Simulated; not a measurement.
# B2O3: the cost of one run

Computed with an electronic-structure code (DFT PBEsol, scalar-relativistic, plane waves, PAW, unless a step's input says otherwise).

### 1 The structure to begin with

Symmetry: Cmc2_1, No. 36, orthorhombic system. Conventional cell: a = 7.803 Å, b = 4.613 Å, c = 4.129 Å, α = 90.00°, β = 90.00°, γ = 90.00°. Around B (site symmetry 1) lie 4 O at 1.37 to 1.51 Å. O (site symmetry m) is surrounded by 2 B at 1.37 Å. O (site symmetry 1) has 3 B at 1.51 Å as nearest neighbours.

Structure file:

```
CELL_PARAMETERS angstrom
3.90150 -2.30650 0.00000
3.90150 2.30650 0.00000
0.00000 0.00000 4.12900
ATOMIC_POSITIONS crystal
B 0.99600 0.67480 0.56650
B 0.00400 0.32520 0.06650
B 0.67480 0.99600 0.06650
B 0.32520 0.00400 0.56650
O 0.24750 0.75250 0.50000
O 0.75250 0.24750 0.00000
O 0.07870 0.33910 0.41980
O 0.92130 0.66090 0.91980
O 0.33910 0.07870 0.91980
O 0.66090 0.92130 0.41980
```

The structure rests on an entry of the Crystallography Open Database; cell or positions may have been set otherwise for this series.

### 2 Cell and atoms relaxed at 0 GPa

The input, input.yaml:

```yaml
crystal:
  lattice:
    - [3.9015, -2.3065, 0.0]
    - [3.9015, 2.3065, 0.0]
    - [0.0, 0.0, 4.129]
  atoms:
    - { symbol: B, position: [0.996, 0.6748, 0.5665] }
    - { symbol: B, position: [0.004, 0.3252, 0.0665] }
    - { symbol: B, position: [0.6748, 0.996, 0.0665] }
    - { symbol: B, position: [0.3252, 0.004, 0.5665] }
    - { symbol: O, position: [0.2475, 0.7525, 0.5] }
    - { symbol: O, position: [0.7525, 0.2475, 0.0] }
    - { symbol: O, position: [0.0787, 0.3391, 0.4198] }
    - { symbol: O, position: [0.9213, 0.6609, 0.9198] }
    - { symbol: O, position: [0.3391, 0.0787, 0.9198] }
    - { symbol: O, position: [0.6609, 0.9213, 0.4198] }
scf:
  occupations: { method: fixed }
output:
  forces: true
  stress: true
  eigenvalues: true
  write_density: true
  write_potential: true
  elf: true
  volumetric_format: npy
hamiltonian:
  xc: pbesol
basis:
  ecutwfc: 600
kpoints:
  mp_grid: { grid: [6, 6, 6] }
relax:
  f_tol: 0.002
  max_steps: 60
  cell: { stress_tol: 0.02, p_target: 0 }
```

Command:

```console
$ dft run input.yaml --threads 4 --pin off --max-ram 10240MiB --backend cpu --events-out ev --progress --plain --runs-dir out
```

**Question.** How long does this run take on 4 threads of Arm Neoverse V1, shared host, and how much memory does it need?

About 41 s, with a peak of 0.49 GiB.
